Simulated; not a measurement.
CSO under changes of volume

One of the cells (25.353 Å³/atom); the others are scaled copies at fixed shape and fractional positions:

```
S O C
1.0
     3.29399    1.90179    2.02352
    -3.29399    1.90179    2.02352
     0.00000   -3.80357    2.02352
S O C
1 1 1
Direct
  0.54100 0.54100 0.54100
  0.99149 0.99149 0.99149
  0.79770 0.79770 0.79770
```

The cell comes from a database or a generator and needn't be the stable form of this composition.

- Program: an electronic-structure code
- Functional: PBEsol
- Potentials or basis: all-electron LAPW, scalar-relativistic
- Basis error allowed: 0.001 eV/atom
- k mesh: 7 × 7 × 7
- Occupations: fermi-dirac, width 0.05 eV
- Spin: no spin polarisation

```tsv
volume (Å³/atom)	energy over the lowest point (meV/atom)	pressure (GPa)	gap on the mesh (eV)	largest force (eV/Å)
23.831	13.21	3.6	5.05	1.926
24.338	4.22	2.1	5.00	1.277
24.845	0.00	0.6	4.95	0.762
25.353	0.11	-0.7	4.91	0.989
25.860	4.15	-1.9	4.86	1.616
26.367	11.74	-2.9	4.81	2.305
26.874	?	?	?	?
```

Q: What does the run at 26.874 Å³/atom give?

A: Energy over the lowest point 22.57 meV/atom; pressure -3.9 GPa; gap on the mesh 4.76 eV; largest force 2.950 eV/Å.

Worked out: A Birch-Murnaghan fit of order 3 (a polynomial in V^(-2/3)) to the other rows has its minimum at 25.08 Å³/atom with B0 = V·E''(V) = 65 GPa and B' = 3.8 at fixed shape and positions, which overstates the stiffness. It gives 22.56 meV/atom at 26.874 Å³/atom, against the run's 22.57, and -dE/dV = -3.9 GPa, against -3.9. A straight line through the other rows of the gap, of slope -2.34 eV per unit of ln V, extrapolates to 4.77 eV, against the run's 4.76.

Energies are extrapolated to zero smearing.

Caveats: an odd mesh through Γ misses points on the zone boundary, where band edges often lie; forces of over 1 eV/Å show positions far from the minimum, so gaps and moduli don't describe the material at rest (some runs).

Cost: 7 timed runs behind this (PBEsol single point; inputs of 3 atoms) took 68 to 73 s of wall time each (median 73 s), on 2 threads of Intel Xeon Platinum 8488C (Sapphire Rapids). Launch command: `dft run input.yaml --threads 2 --pin off --max-ram 8192MiB --backend cpu --events-out ev --progress --plain --runs-dir out`. The hosts were shared, and the program was a development build.
